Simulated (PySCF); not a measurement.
**HBr: a composite coupled-cluster curve**

What constants does extrapolated CCSD(T) give for HBr, and what does each step add?

Computed with PySCF 2.14.0. Level: CCSD(T) on RHF, scalar-relativistic core potentials.

2 further runs of the same task are left out: 2 set aside as unsound or not needed.

## 1. Set-up

```yaml
molecule: HBr
state: singlet, unpaired electrons none
smaller_basis: H aug-cc-pVTZ, Br aug-cc-pVTZ-PP with ECP10
larger_basis: H aug-cc-pVQZ, Br aug-cc-pVQZ-PP with ECP10
frozen_core_orbitals: 9
extrapolation: correlation as n⁻³ (n = 3, 4), Hartree–Fock as (n+1)·exp(−9√n)
corrections: core–valence correlation
distances_Å: 1.2566, 1.3137, 1.3708, 1.4279, 1.4851, 1.5565, 1.6279
masses_u: 1.0078, 78.9183
dissociation_limit: H + Br
```

The run is started by

```sh
> OMP_NUM_THREADS=4 python comp.py task.json out
```

## 2. Coupled cluster at each distance

What does the calculation give? Wanted: for each run, Re; ωe; ωexe; αe; De.

The runs gave:

| level | Re (Å) | ωe (cm⁻¹) | ωexe (cm⁻¹) | αe (cm⁻¹) | De (eV) |
| --- | --- | --- | --- | --- | --- |
| CCSD(T)/aug-cc-pVTZ(-PP) | 1.4196 | 2644.6 | 45.7 | 0.231 | 3.955 |
| CCSD(T)/aug-cc-pVQZ(-PP) | 1.4189 | 2646.6 | 45.3 | 0.230 | 4.002 |
| HF/CBS | 1.4042 | 2789.4 | 39.0 | 0.207 | 2.789 |
| MP2/CBS | 1.4123 | 2708.4 | 41.7 | 0.219 | 4.014 |
| CCSD/CBS | 1.4165 | 2667.8 | 44.0 | 0.226 | 3.970 |
| CCSD(T)/CBS | 1.4192 | 2645.9 | 44.9 | 0.229 | 4.033 |
| CCSD(T)/CBS+CV | 1.4138 | 2656.6 | 45.1 | 0.231 | 4.061 |

Differences from the measured constants:

```csv
level,Re (mÅ),ωe (%)
CCSD(T)/aug-cc-pVTZ(-PP),+5,-0.2
CCSD(T)/aug-cc-pVQZ(-PP),+4,-0.1
HF/CBS,-10,+5.3
MP2/CBS,-2,+2.2
CCSD/CBS,+2,+0.7
CCSD(T)/CBS,+5,-0.1
CCSD(T)/CBS+CV,-1,+0.3
```

What this shows: The last step gives Re = 1.4138 Å, ωe = 2656.6 cm⁻¹ and De = 4.061 eV; the smaller basis alone is off from it by +5.8 mÅ and -0.11 eV. Near the minimum the mean field binds by 2.78 eV and correlation adds 1.25 eV of binding. Measured (Huber and Herzberg, Constants of Diatomic Molecules, 1979): Re = 1.414435 Å, ωe = 2648.975 cm⁻¹, so the last step misses by -0.6 mÅ and +7.6 cm⁻¹. T1 is 0.007. Spin–orbit coupling and excitations beyond (T) are left out.

**Sources of the measured values.**

From Huber and Herzberg, Constants of Diatomic Molecules, 1979, for the gas: bond length Re 1.41444 Å; harmonic wavenumber ωe 2648.97 cm⁻¹.
